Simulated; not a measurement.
# K: energies, forces and stress near the listed structure, part 2 of 2

How do energy, forces, pressure and gap of K change under further strains and shifts, swapped elements, distortions that keep the symmetry? Each case is one self-consistent run.

DFT PBE, scalar-relativistic, plane waves, PAW.

## (6) One element swapped, cell strained: K → Rb, first probe

Against the listed cell: Rb takes all sites of K, and lengths are scaled by 1.050 as a first guess of the size; strain xx, yy, zz, yz, xz, xy = +2.9, +2.9, +5.9, +0.0, +0.0, +0.0 %.

input.yaml

```yaml
crystal:
  lattice:
    - [10.896557921, 0.0, 0.0]
    - [0.0, 10.896557921, 0.0]
    - [0.0, 0.0, 4.811363955]
  atoms:
    - { symbol: Rb, position: [0.0, 0.0, 0.0] }
basis:
  ecutwfc: 420
kpoints:
  mp_grid: { grid: [2, 2, 4] }
hamiltonian:
  xc: pbe
scf:
  occupations: { method: gaussian, width: 0.1 }
output:
  forces: true
  stress: true
  eigenvalues: true
```

Run with:

```console
$ dft run input.yaml --threads 1 --pin off --max-ram 1331MiB --backend cpu --events-out ev --progress --plain --runs-dir out
```

The log of the run (excerpt; [...] marks lines left out):

```text
Warning: RAYON_NUM_THREADS=1 ignored (pool sized by the plan → 1); use --threads N
[...]
Pseudopotentials: kind: paw
Pseudopotential: Rb, paw, valence charge 9, recommended cutoff 420 eV (normal), Rb.paw
Functional definition: PBE
[...]
Crystal: 1 atoms, lattice volume = 571.277 Å³
Basis set: ecut = 420 eV, 11105 PW (Γ), exchange–correlation on 150×150×72 points (8 copies of the dense FFT grid, shifted against one another)
Bands: 9, of which v1, the nominal top of the filled ones, is band 5 counted from 1 (4 counted from 0)
Symmetry: 16 space group operations
Space group: P4/mmm (ITA 123), of the structure as read, at distance tolerance 8.3e-5 Å
k-points: 9 of 16
[...]
SCF iter   1: F=—  HF=-3266.862305 eV  |F-HF|=—  |Δ(HF+E_count)|=         —  Δρ=2.27e-4  dr2=1.10e-3  ethr=1.77e-3  ⟨swp⟩=9.7  Hψ=698  notcnv=0
[...]
SCF iter   7: F=-3266.865479 eV  HF=-3266.865479 eV  |F-HF|=1.33e-7  |Δ(HF+E_count)|=   3.94e-7  Δρ=1.49e-6  dr2=4.95e-8  ethr=1.11e-9  ⟨swp⟩=8.3  Hψ=449  notcnv=0
[...]
SCF converged after 7 iterations
Free energy (F): -3266.865479 eV
[...]
E sigma→0 (E₀):  -3266.851885 eV
Entropy (-TS):   -0.027189 eV (-27.189 meV/atom)
Fermi energy:    -1.589035 eV
[...]
--- Forces (eV/Å), atoms counted from 1 ---
  atom   1  Rb     0.00000000     0.00000000     0.00000000
[...]
--- Stress (GPa, compression-positive) ---
       -0.003430       0.000000       0.000000
        0.000000      -0.003430      -0.000000
        0.000000      -0.000000      -0.040971
  P = ⅓ Tr σ = -0.0159 GPa (-0.159 kbar)
--- Band table (eV; the first three rows and the last of 9) ---
  k-point 0: bands = ["-30.9004", "-14.9970", "-14.9970", "-14.9021", "-2.1377", "-0.2107", "-0.2107", "0.1326", "0.3501"]
[...]
```

It took 8.3 s on 1 thread of an x86-64 CPU, shared host; peak memory 0.52 GiB.

## (7) One element swapped, cell strained: K → Rb

input.yaml, as its differences from that of step 6:

```diff
@@ -10,3 +10,3 @@
 kpoints:
-  mp_grid: { grid: [2, 2, 4] }
+  mp_grid: { grid: [4, 4, 10] }
 hamiltonian:
```

Run with:

```console
$ dft run input.yaml --threads 1 --pin off --max-ram 1331MiB --backend cpu --events-out ev --progress --plain --runs-dir out
```

The log of the run (excerpt; [...] marks lines left out):

```text
Warning: RAYON_NUM_THREADS=1 ignored (pool sized by the plan → 1); use --threads N
[...]
Pseudopotentials: kind: paw
Pseudopotential: Rb, paw, valence charge 9, recommended cutoff 420 eV (normal), Rb.paw
Functional definition: PBE
[...]
Crystal: 1 atoms, lattice volume = 571.277 Å³
Basis set: ecut = 420 eV, 11105 PW (Γ), exchange–correlation on 150×150×72 points (8 copies of the dense FFT grid, shifted against one another)
Bands: 9, of which v1, the nominal top of the filled ones, is band 5 counted from 1 (4 counted from 0)
Symmetry: 16 space group operations
Space group: P4/mmm (ITA 123), of the structure as read, at distance tolerance 8.3e-5 Å
k-points: 36 of 160
[...]
SCF iter   1: F=—  HF=-3266.925896 eV  |F-HF|=—  |Δ(HF+E_count)|=         —  Δρ=1.89e-4  dr2=9.82e-4  ethr=1.77e-3  ⟨swp⟩=8.7  Hψ=2753  notcnv=0
[...]
SCF iter   6: F=-3266.927792 eV  HF=-3266.927792 eV  |F-HF|=6.41e-9  |Δ(HF+E_count)|=   5.57e-8  Δρ=5.84e-7  dr2=3.47e-9  ethr=1.11e-9  ⟨swp⟩=9.5  Hψ=2048  notcnv=0
[...]
SCF converged after 6 iterations
Free energy (F): -3266.927792 eV
[...]
E sigma→0 (E₀):  -3266.927563 eV
Entropy (-TS):   -0.000457 eV (-0.457 meV/atom)
Fermi energy:    -1.557125 eV
[...]
--- Forces (eV/Å), atoms counted from 1 ---
  atom   1  Rb     0.00000000     0.00000000     0.00000000
[...]
--- Stress (GPa, compression-positive) ---
       -0.001611      -0.000000      -0.000000
       -0.000000      -0.001611      -0.000000
       -0.000000      -0.000000      -0.097714
  P = ⅓ Tr σ = -0.0336 GPa (-0.336 kbar)
--- Band table (eV; the first three rows and the last of 36) ---
  k-point 0: bands = ["-30.8785", "-14.9762", "-14.9762", "-14.8771", "-2.1216", "-0.1979", "-0.1979", "0.1415", "0.3597"]
[...]
```

Run time: 23 s. Hardware: 1 thread of an x86-64 CPU, shared host; peak memory 0.66 GiB.

## (8) Changed: mixing.algorithm msr1, mixing.beta 0.3

input.yaml, as its differences from that of step 7:

```diff
@@ -15,5 +15,6 @@
   occupations: { method: gaussian, width: 0.1 }
+  mixing: { algorithm: msr1, beta: 0.3 }
 output:
   forces: true
+  eigenvalues: true
   stress: true
-  eigenvalues: true
```

Run with:

```console
$ dft run input.yaml --threads 1 --pin off --max-ram 1331MiB --backend cpu --events-out ev --progress --plain --runs-dir out
```

The log of the run (excerpt; [...] marks lines left out):

```text
Warning: RAYON_NUM_THREADS=1 ignored (pool sized by the plan → 1); use --threads N
[...]
Pseudopotentials: kind: paw
Pseudopotential: Rb, paw, valence charge 9, recommended cutoff 420 eV (normal), Rb.paw
Functional definition: PBE
[...]
Crystal: 1 atoms, lattice volume = 571.277 Å³
Basis set: ecut = 420 eV, 11105 PW (Γ), exchange–correlation on 150×150×72 points (8 copies of the dense FFT grid, shifted against one another)
Bands: 9, of which v1, the nominal top of the filled ones, is band 5 counted from 1 (4 counted from 0)
Symmetry: 16 space group operations
Space group: P4/mmm (ITA 123), of the structure as read, at distance tolerance 8.3e-5 Å
k-points: 36 of 160
[...]
SCF iter   1: F=—  HF=-3266.925896 eV  |F-HF|=—  |Δ(HF+E_count)|=         —  Δρ=1.89e-4  dr2=9.82e-4  ethr=1.77e-3  ⟨swp⟩=8.7  Hψ=2753  notcnv=0
[...]
SCF iter   6: F=-3266.927792 eV  HF=-3266.927792 eV  |F-HF|=3.69e-8  |Δ(HF+E_count)|=   8.81e-7  Δρ=3.03e-6  dr2=4.20e-8  ethr=1.11e-9  ⟨swp⟩=10.1  Hψ=2165  notcnv=0
[...]
SCF converged after 6 iterations
Free energy (F): -3266.927792 eV
[...]
E sigma→0 (E₀):  -3266.927563 eV
Entropy (-TS):   -0.000457 eV (-0.457 meV/atom)
Fermi energy:    -1.557329 eV
[...]
--- Forces (eV/Å), atoms counted from 1 ---
  atom   1  Rb     0.00000000     0.00000000     0.00000000
[...]
--- Stress (GPa, compression-positive) ---
       -0.001676      -0.000000      -0.000000
       -0.000000      -0.001676      -0.000000
       -0.000000      -0.000000      -0.097711
  P = ⅓ Tr σ = -0.0337 GPa (-0.337 kbar)
--- Band table (eV; the first three rows and the last of 36) ---
  k-point 0: bands = ["-30.8790", "-14.9767", "-14.9767", "-14.8777", "-2.1219", "-0.1981", "-0.1981", "0.1413", "0.3595"]
[...]
```

Run time: 20 s. Hardware: 1 thread of an x86-64 CPU, shared host; peak memory 0.65 GiB.

| run | ending | energy change | pressure (GPa) | gap (eV) | force (eV/Å) | cycles | time |
| --- | --- | --- | --- | --- | --- | --- | --- |
| step 7 | converged | 0 | 0.0 | 0.00 | 0.00 | 6 | 23 s |
| variant | converged | 0.0 meV/atom | 0.0 | 0.00 | 0.00 | 6 | 20 s |

Energy and cycle count are those of the reference, so the change (mixing) left the result and the number of cycles as they were.

## (9) A distortion that keeps the symmetry

The change: strain xx, yy, zz, yz, xz, xy = +0.3, +0.3, -8.7, +0.0, +0.0, +0.0 %.

input.yaml

```yaml
crystal:
  lattice:
    - [10.1073245054, 0.0, 0.0]
    - [0.0, 10.1073245054, 0.0]
    - [0.0, 0.0, 3.9472771257]
  atoms:
    - { symbol: K, position: [0.0, 0.0, 0.0] }
basis:
  ecutwfc: 420
kpoints:
  mp_grid: { grid: [4, 4, 10] }
hamiltonian:
  xc: pbe
scf:
  occupations: { method: gaussian, width: 0.1 }
output:
  forces: true
  stress: true
  eigenvalues: true
```

Run with:

```console
$ dft run input.yaml --threads 1 --pin off --max-ram 1331MiB --backend cpu --events-out ev --progress --plain --runs-dir out
```

The log of the run (excerpt; [...] marks lines left out):

```text
Warning: RAYON_NUM_THREADS=1 ignored (pool sized by the plan → 1); use --threads N
[...]
Pseudopotentials: kind: paw
Pseudopotential: K, paw, valence charge 9, recommended cutoff 420 eV (normal), K.paw
Functional definition: PBE
[...]
Crystal: 1 atoms, lattice volume = 403.246 Å³
Basis set: ecut = 420 eV, 7873 PW (Γ), exchange–correlation on 144×144×54 points (8 copies of the dense FFT grid, shifted against one another)
Bands: 9, of which v1, the nominal top of the filled ones, is band 5 counted from 1 (4 counted from 0)
Symmetry: 16 space group operations
Space group: P4/mmm (ITA 123), of the structure as read, at distance tolerance 7.4e-5 Å
k-points: 36 of 160
[...]
SCF iter   1: F=—  HF=-1537.291080 eV  |F-HF|=—  |Δ(HF+E_count)|=         —  Δρ=2.56e-4  dr2=6.17e-4  ethr=1.77e-3  ⟨swp⟩=6.6  Hψ=2743  notcnv=0
[...]
SCF iter   7: F=-1537.292586 eV  HF=-1537.292586 eV  |F-HF|=3.02e-9  |Δ(HF+E_count)|=   6.08e-8  Δρ=7.09e-7  dr2=1.45e-8  ethr=1.11e-9  ⟨swp⟩=7.7  Hψ=1843  notcnv=0
[...]
SCF converged after 7 iterations
Free energy (F): -1537.292586 eV
[...]
E sigma→0 (E₀):  -1537.292578 eV
Entropy (-TS):   -0.000018 eV (-0.018 meV/atom)
Fermi energy:    -1.557443 eV
[...]
--- Forces (eV/Å), atoms counted from 1 ---
  atom   1  K     -0.00000000     0.00000000     0.00000000
[...]
--- Stress (GPa, compression-positive) ---
       -0.002901       0.000000       0.000000
        0.000000      -0.002901       0.000000
        0.000000       0.000000       0.179372
  P = ⅓ Tr σ = 0.0579 GPa (0.579 kbar)
--- Band table (eV; the first three rows and the last of 36) ---
  k-point 0: bands = ["-34.1614", "-17.6508", "-17.6508", "-17.5392", "-2.3328", "-0.2850", "-0.2850", "0.2327", "0.4665"]
[...]
```

Run time: 15 s. Hardware: 1 thread of an x86-64 CPU, shared host; peak memory 0.55 GiB.

## (10) Changed: mixing.algorithm msr1, mixing.beta 0.7

input.yaml, as its differences from that of step 9:

```diff
@@ -15,5 +15,6 @@
   occupations: { method: gaussian, width: 0.1 }
+  mixing: { algorithm: msr1, beta: 0.7 }
 output:
   forces: true
+  eigenvalues: true
   stress: true
-  eigenvalues: true
```

Run with:

```console
$ dft run input.yaml --threads 1 --pin off --max-ram 1331MiB --backend cpu --events-out ev --progress --plain --runs-dir out
```

The log of the run (excerpt; [...] marks lines left out):

```text
Warning: RAYON_NUM_THREADS=1 ignored (pool sized by the plan → 1); use --threads N
[...]
Pseudopotentials: kind: paw
Pseudopotential: K, paw, valence charge 9, recommended cutoff 420 eV (normal), K.paw
Functional definition: PBE
[...]
Crystal: 1 atoms, lattice volume = 403.246 Å³
Basis set: ecut = 420 eV, 7873 PW (Γ), exchange–correlation on 144×144×54 points (8 copies of the dense FFT grid, shifted against one another)
Bands: 9, of which v1, the nominal top of the filled ones, is band 5 counted from 1 (4 counted from 0)
Symmetry: 16 space group operations
Space group: P4/mmm (ITA 123), of the structure as read, at distance tolerance 7.4e-5 Å
k-points: 36 of 160
[...]
SCF iter   1: F=—  HF=-1537.291080 eV  |F-HF|=—  |Δ(HF+E_count)|=         —  Δρ=2.56e-4  dr2=6.17e-4  ethr=1.77e-3  ⟨swp⟩=6.6  Hψ=2743  notcnv=0
[...]
SCF iter   6: F=-1537.292586 eV  HF=-1537.292586 eV  |F-HF|=4.16e-9  |Δ(HF+E_count)|=   6.08e-8  Δρ=1.18e-6  dr2=3.63e-8  ethr=1.11e-9  ⟨swp⟩=6.2  Hψ=1790  notcnv=0
[...]
SCF converged after 6 iterations
Free energy (F): -1537.292586 eV
[...]
E sigma→0 (E₀):  -1537.292578 eV
Entropy (-TS):   -0.000018 eV (-0.018 meV/atom)
Fermi energy:    -1.557341 eV
[...]
--- Forces (eV/Å), atoms counted from 1 ---
  atom   1  K     -0.00000000     0.00000000     0.00000000
[...]
--- Stress (GPa, compression-positive) ---
       -0.002912       0.000000       0.000000
        0.000000      -0.002912       0.000000
        0.000000       0.000000       0.179378
  P = ⅓ Tr σ = 0.0579 GPa (0.579 kbar)
--- Band table (eV; the first three rows and the last of 36) ---
  k-point 0: bands = ["-34.1613", "-17.6506", "-17.6506", "-17.5390", "-2.3327", "-0.2849", "-0.2849", "0.2327", "0.4666"]
[...]
```

Run time: 14 s. Hardware: 1 thread of an x86-64 CPU, shared host; peak memory 0.54 GiB.

| run | ending | energy change | pressure (GPa) | gap (eV) | force (eV/Å) | cycles | time |
| --- | --- | --- | --- | --- | --- | --- | --- |
| step 9 | converged | 0 | 0.1 | 0.00 | 0.00 | 7 | 15 s |
| variant | converged | 0.0 meV/atom | 0.1 | 0.00 | 0.00 | 6 | 14 s |

The changed mixing doesn't alter the result here (within 0.5 meV/atom). Cost: 6 SCF cycles against 7.

## (11) Summary of results

The summary covers parts 1 to 2.

| step | case | energy (meV/atom) | pressure (GPa) | largest force (eV/Å) | gap on the mesh (eV) |
| --- | --- | --- | --- | --- | --- |
| 2 | a distortion that keeps the symmetry | +0.0 | 0.0 | 0.00 | 0.00 |
| 4 | a distortion of lower symmetry | +23.5* | 0.0 | 0.00 | 0.00 |
| 7 | one element swapped, cell strained: K → Rb | n/a | 0.0 | 0.00 | 0.00 |
| 9 | a distortion that keeps the symmetry | +14.0 | 0.1 | 0.00 | 0.00 |

Energies are counted from step 2, with the smearing taken to zero; a star marks another k mesh, which can shift energies by itself, so starred rows don't rank against the others. Other atoms or functionals have another zero of energy (n/a). A gap of 0.00 means none on the mesh at this level.

What this shows: The distorted cells of the listed formula and level show no gap on the mesh.
